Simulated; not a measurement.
# CH4AlNO: single points with varied inputs, part 2 of 2

Gaussian basis; the settings change from run to run.

### Step 6. wB97X-V/x2c-TZVPPall

Contents of in.yaml:

```yaml
crystal:
  periodic: [false, false, false]
  atoms:
    - {symbol: N, position_ang: [-1.246490, 1.457523, 0.273193]}
    - {symbol: C, position_ang: [0.012610, 1.299125, 0.145440]}
    - {symbol: Al, position_ang: [0.809709, -0.484812, -0.132332]}
    - {symbol: O, position_ang: [-0.411028, -1.660792, -0.162199]}
    - {symbol: H, position_ang: [-1.736978, 0.560976, 0.211357]}
    - {symbol: H, position_ang: [0.599070, 2.226541, 0.202732]}
    - {symbol: H, position_ang: [2.338473, -0.857922, -0.310210]}
    - {symbol: H, position_ang: [-0.273168, -2.597736, -0.283881]}
basis:
  gaussian: {orbitals: x2c-TZVPPall}
hamiltonian: {xc: {name: wB97X-V}}
```

Run with:

```sh
> dft run in.yaml --threads 2 --pin off --events-out ev --progress --plain --max-ram 4352MiB
```

Log (excerpt; [...] marks lines left out):

```text
Functional definition: wB97X-V
  name "wB97X-V"
  cite "Mardirossian & Head-Gordon, Phys. Chem. Chem. Phys. 16, 9904 (2014) doi:10.1039/C3CP54374A"
  cite "Becke, J. Chem. Phys. 107, 8554 (1997) doi:10.1063/1.475007"
  cite "Vydrov & Van Voorhis, J. Chem. Phys. 133, 244103 (2010) doi:10.1063/1.3521275"
[...]
      + integral(e_c_pw_opposite_spin*poly(b97_u_opposite, cos0, cos1)) + vv10(b, c)
1005 factors; their error is unknown
243 factors; integrals over basis functions are off by at most 1.1e-5 eV
[...]
mean field -11250.79490102 eV, -413.4590865499 hartree, gradient 6.7e-5 eV, S^2 0.000000; 0 other end points of the search recorded, 0 dependent functions left out
reference -11250.79489897 eV, -413.4590864746 hartree; 19, 19 occupied and 172, 172 virtual orbitals, 1005 factors
Total energy: -11250.79489897 eV, -413.4590864746 hartree
Relativity: scalar
```

It took 6.5 s on 2 threads of Arm Neoverse V2, shared host; peak memory 0.48 GiB.

### Step 7. HSE06/def2-TZVPD

Options: charge +1, multiplicity 2, restricted open-shell orbitals, D3(BJ) dispersion.

in.yaml: that of step 6 with these lines changed.

```diff
@@ -12,3 +12,6 @@
 basis:
-  gaussian: {orbitals: x2c-TZVPPall}
-hamiltonian: {xc: {name: wB97X-V}}
+  gaussian: {orbitals: def2-TZVPD}
+total_charge: 1
+magnetization: {spin_polarized: false, initial_magnetization: 1}
+hamiltonian: {xc: {name: HSE06}, dispersion: d3bj}
+output: {forces: true}
```

Same command.

Log (excerpt; [...] marks lines left out):

```text
Functional definition: HSE06
  name "HSE06"
  cite "Heyd, Scuseria & Ernzerhof, J. Chem. Phys. 118, 8207 (2003) doi:10.1063/1.1564060"
  cite "Krukau, Vydrov, Izmaylov & Scuseria, J. Chem. Phys. 125, 224106 (2006) doi:10.1063/1.2404663"
  cite "Heyd & Scuseria, J. Chem. Phys. 120, 7274 (2004) doi:10.1063/1.1668634"
  cite "Ernzerhof & Perdew, J. Chem. Phys. 109, 3313 (1998) doi:10.1063/1.476928"
  cite "Perdew, Burke & Ernzerhof, Phys. Rev. Lett. 77, 3865 (1996) doi:10.1103/PhysRevLett.77.3865"
  parent pbe
[...]
  # The whole range is PBE's own exchange, as in plane waves. The composition of these papers is wPBEh.
[...]
1035 factors; their error is unknown
144 factors; integrals over basis functions are off by at most 1.0e-6 eV
[...]
mean field -11220.80205843 eV, -412.3568699147 hartree, gradient 3.8e-5 eV, S^2 0.750000; 0 other end points of the search recorded, 0 dependent functions left out
[...]
reference -11220.80210429 eV, -412.3568716000 hartree; 19, 18 occupied and 174, 175 virtual orbitals, 1035 factors
Total energy: -11220.89181923 eV, -412.3601685629 hartree
Atom 0 at    -1.246490     1.457523     0.273193 Å, force     4.340497    -2.546418    -0.673499 eV/Å
Atom 1 at     0.012610     1.299125     0.145440 Å, force    -3.747144     3.460268     0.728764 eV/Å
Atom 2 at     0.809709    -0.484812    -0.132332 Å, force     0.280417    -2.659960    -0.334588 eV/Å
Atom 3 at    -0.411028    -1.660792    -0.162199 Å, force     0.336913     1.331390     0.125356 eV/Å
Atom 4 at    -1.736978     0.560976     0.211357 Å, force    -1.673324     0.237424     0.173074 eV/Å
Atom 5 at     0.599070     2.226541     0.202732 Å, force     0.595650    -0.094468    -0.062609 eV/Å
Atom 6 at     2.338473    -0.857922    -0.310210 Å, force    -0.068119     0.537582     0.068713 eV/Å
Atom 7 at    -0.273168    -2.597736    -0.283881 Å, force    -0.064891    -0.265819    -0.025213 eV/Å
Dipole moment:     0.253884     0.408599     0.025270 e Å
```

It took 8.5 s on 2 threads of Arm Neoverse V2, shared host; peak memory 0.63 GiB.

Largest force 5.152 eV/Å.

### Step 8. CCSD(T)/def2-mTZVPP

This run has density fitting with cc-pVTZ-jkfit.

in.yaml: that of step 7 with these lines changed.

```diff
@@ -12,6 +12,4 @@
 basis:
-  gaussian: {orbitals: def2-TZVPD}
-total_charge: 1
-magnetization: {spin_polarized: false, initial_magnetization: 1}
-hamiltonian: {xc: {name: HSE06}, dispersion: d3bj}
-output: {forces: true}
+  gaussian: {orbitals: def2-mTZVPP, fitting: {mean_field: cc-pVTZ-jkfit}}
+hamiltonian: {xc: {name: HF}}
+correlation: {method: ccsd_t}
```

The command is unchanged.

Log (excerpt; [...] marks lines left out):

```text
Functional definition: HF
  name "HF"
  cite "Fock, Z. Phys. 61, 126 (1930) doi:10.1007/BF01340294"
  parent pbe
[...]
478 factors; integrals over basis functions are off by at most 2.2e-1 eV
[...]
mean field -11197.93988153 eV, -411.5167004099 hartree, gradient 1.8e-6 eV, S^2 0.000000; 0 other end points of the search recorded, 0 dependent functions left out; unrestricted orbitals would lower it
[...]
8 core orbitals not correlated: weight in the atoms' cores, before any rotation towards them, 1.000 or more for the frozen orbitals, at most 0.000 for the correlated occupied ones
reference -11197.93988153 eV, -411.5167004099 hartree; 11, 11 occupied and 90, 90 virtual orbitals, 478 factors
second order -16.07819522 eV of doubles, -0.00000000 eV of singles
cycle   1  -16.17049533 eV  change   -9.2e-2 eV  update   9.9e-2
[...]
cycle  10  -16.75465348 eV  change    9.5e-6 eV  update   9.7e-6
perturbative correction -0.63989972 eV, -0.0235158808 hartree
Total energy: -11215.33443473 eV, -412.1559384495 hartree
```

It took 3.9 s on 2 threads of Arm Neoverse V2, shared host.

T1 0.014.

### Step 9. B97/STO-3G

Options: multiplicity 3, atoms shaken by 0.15 Å.

Contents of in.yaml:

```yaml
crystal:
  periodic: [false, false, false]
  atoms:
    - {symbol: N, position_ang: [-1.186851, 1.576855, 0.483164]}
    - {symbol: C, position_ang: [0.203932, 1.189915, -0.116256]}
    - {symbol: Al, position_ang: [0.765309, -0.511244, -0.361262]}
    - {symbol: O, position_ang: [-0.643626, -1.633294, -0.431609]}
    - {symbol: H, position_ang: [-1.674889, 0.798433, 0.207252]}
    - {symbol: H, position_ang: [0.598488, 2.334703, 0.318327]}
    - {symbol: H, position_ang: [2.459369, -0.835872, 0.137477]}
    - {symbol: H, position_ang: [-0.389729, -2.663958, -0.598824]}
basis:
  gaussian: {orbitals: STO-3G}
magnetization: {spin_polarized: true, initial_magnetization: 2}
hamiltonian: {xc: {name: B97}}
output: {forces: true}
```

Launched as before.

Log (excerpt; [...] marks lines left out):

```text
Functional definition: B97
  name "B97"
  cite "Becke, J. Chem. Phys. 107, 8554 (1997) doi:10.1063/1.475007"
[...]
      + integral(e_c_pw_opposite_spin*poly(b97_u_opposite, cos0, cos1, cos2))
356 factors; integrals over basis functions are off by at most 4.9e-5 eV
[...]
mean field -11087.30294051 eV, -407.4508678199 hartree, gradient 6.4e-6 eV, S^2 2.006101; 2 other end points of the search recorded, 0 dependent functions left out
[...]
reference -11087.30295513 eV, -407.4508683573 hartree; 20, 18 occupied and 8, 10 virtual orbitals, 356 factors
Total energy: -11087.30295513 eV, -407.4508683573 hartree
Atom 0 at    -1.186851     1.576855     0.483164 Å, force     2.600132     4.142680     2.286737 eV/Å
Atom 1 at     0.203932     1.189915    -0.116256 Å, force     0.224604     7.263746     2.642221 eV/Å
Atom 2 at     0.765309    -0.511244    -0.361262 Å, force     2.981588    -3.925302     1.603519 eV/Å
Atom 3 at    -0.643626    -1.633294    -0.431609 Å, force     1.728342    -0.322931    -0.474610 eV/Å
Atom 4 at    -1.674889     0.798433     0.207252 Å, force    -5.026718    -5.729196    -2.406142 eV/Å
Atom 5 at     0.598488     2.334703     0.318327 Å, force     0.959757    -4.084718    -2.589958 eV/Å
Atom 6 at     2.459369    -0.835872     0.137477 Å, force    -3.613867     0.348975    -1.461792 eV/Å
Atom 7 at    -0.389729    -2.663958    -0.598824 Å, force     0.146163     2.306747     0.400025 eV/Å
Dipole moment:     0.192462    -0.524403    -0.392566 e Å
```

Wall time 2.5 s (2 threads of Arm Neoverse V2, shared host).

Largest force 7.993 eV/Å, dipole 3.28 D, ⟨S²⟩ 2.006.

### Step 10. PBE0-DH/def2-TZVP

Contents of in.yaml:

```yaml
crystal:
  periodic: [false, false, false]
  atoms:
    - {symbol: N, position_ang: [-1.246490, 1.457523, 0.273193]}
    - {symbol: C, position_ang: [0.012610, 1.299125, 0.145440]}
    - {symbol: Al, position_ang: [0.809709, -0.484812, -0.132332]}
    - {symbol: O, position_ang: [-0.411028, -1.660792, -0.162199]}
    - {symbol: H, position_ang: [-1.736978, 0.560976, 0.211357]}
    - {symbol: H, position_ang: [0.599070, 2.226541, 0.202732]}
    - {symbol: H, position_ang: [2.338473, -0.857922, -0.310210]}
    - {symbol: H, position_ang: [-0.273168, -2.597736, -0.283881]}
basis:
  gaussian: {orbitals: def2-TZVP}
hamiltonian: {xc: {name: PBE0-DH}}
output: {forces: true}
```

Launched as before.

Log (excerpt; [...] marks lines left out):

```text
Functional definition: PBE0-DH
  name "PBE0-DH"
  cite "Brémond & Adamo, J. Chem. Phys. 135, 024106 (2011) doi:10.1063/1.3604569"
  cite "Perdew, Burke & Ernzerhof, Phys. Rev. Lett. 77, 3865 (1996) doi:10.1103/PhysRevLett.77.3865"
[...]
1024 factors; integrals over basis functions are off by at most 1.4e-3 eV
[...]
mean field -11226.74705109 eV, -412.5753443650 hartree, gradient 9.9e-6 eV, S^2 0.000000; 0 other end points of the search recorded, 0 dependent functions left out
8 core orbitals not correlated: weight in the atoms' cores, before any rotation towards them, 1.000 or more for the frozen orbitals, at most 0.000 for the correlated occupied ones
reference -11226.74707087 eV, -412.5753450920 hartree; 11, 11 occupied and 135, 135 virtual orbitals, 1024 factors
second order -22.33690631 eV of doubles, -0.00000000 eV of singles
[...]
Total energy: -11229.53918416 eV, -412.6779533628 hartree
Atom 0 at    -1.246490     1.457523     0.273193 Å, force     0.052291    -0.152461    -0.021337 eV/Å
Atom 1 at     0.012610     1.299125     0.145440 Å, force    -0.008807     0.046490     0.005925 eV/Å
Atom 2 at     0.809709    -0.484812    -0.132332 Å, force    -0.099848    -0.077641    -0.000037 eV/Å
Atom 3 at    -0.411028    -1.660792    -0.162199 Å, force     0.151676    -0.096592    -0.024893 eV/Å
Atom 4 at    -1.736978     0.560976     0.211357 Å, force     0.106160     0.147927     0.007451 eV/Å
Atom 5 at     0.599070     2.226541     0.202732 Å, force    -0.091483    -0.106348    -0.004813 eV/Å
Atom 6 at     2.338473    -0.857922    -0.310210 Å, force    -0.081795     0.030223     0.010773 eV/Å
Atom 7 at    -0.273168    -2.597736    -0.283881 Å, force    -0.028193     0.208402     0.026931 eV/Å
Dipole moment:     0.405198    -0.485415    -0.092005 e Å
```

It took 7 s on 2 threads of Arm Neoverse V2, shared host; peak memory 0.49 GiB.

Largest force 0.212 eV/Å, dipole 3.07 D.

### Step 11. The runs in one table

```tsv
level	charge	multiplicity	geometry	functions	energy (eV)	time
wB97/aug-pcseg-2	0	1	shaken	280	-11234.193	12 s
CAM-B3LYP/def2-SVP	0	1	shaken	80	-11219.595	2.2 s
revPBE/def2-TZVPD	-1	2	shaken	193	-11236.006	10 s
CAM-B3LYP/pcseg-2	1	2	relaxed	180	-11228.112	5.5 s
wB97X-V/x2c-TZVPPall	0	1	relaxed	191	-11250.795	6.5 s
HSE06/def2-TZVPD	1	2	relaxed	193	-11220.892	8.5 s
CCSD(T)/def2-mTZVPP	0	1	relaxed	109	-11215.334	3.9 s
B97/STO-3G	0	3	shaken	28	-11087.303	2.5 s
PBE0-DH/def2-TZVP	0	1	relaxed	154	-11229.539	7 s
```

### Step 12. Results

What follows sums up all 2 parts.

| quantity | value |
| --- | --- |
| runs | 9 |
| quickest | CAM-B3LYP/def2-SVP, 2.2 s |
| slowest | wB97/aug-pcseg-2, 12 s |
| spread of total energies, same state and geometry | 35.5 eV |

**Reading.** Run time spans a factor of 5, from CAM-B3LYP/def2-SVP to wB97/aug-pcseg-2. The jobs differ in tasks and options as well as level. The totals spread over 35 eV; they can't be compared across methods or bases. Some of these runs are scalar-relativistic and others not, which shifts the totals of all-electron atoms past neon by eV; core potentials, where a basis has them, take the core out of the total altogether. At the PBE0-D4/def2-TZVP geometry and in the same state, runs without warnings or point charges leave forces up to 0.21 eV/Å (PBE0-DH/def2-TZVP), against 65.3 eV/Å where the atoms were moved.
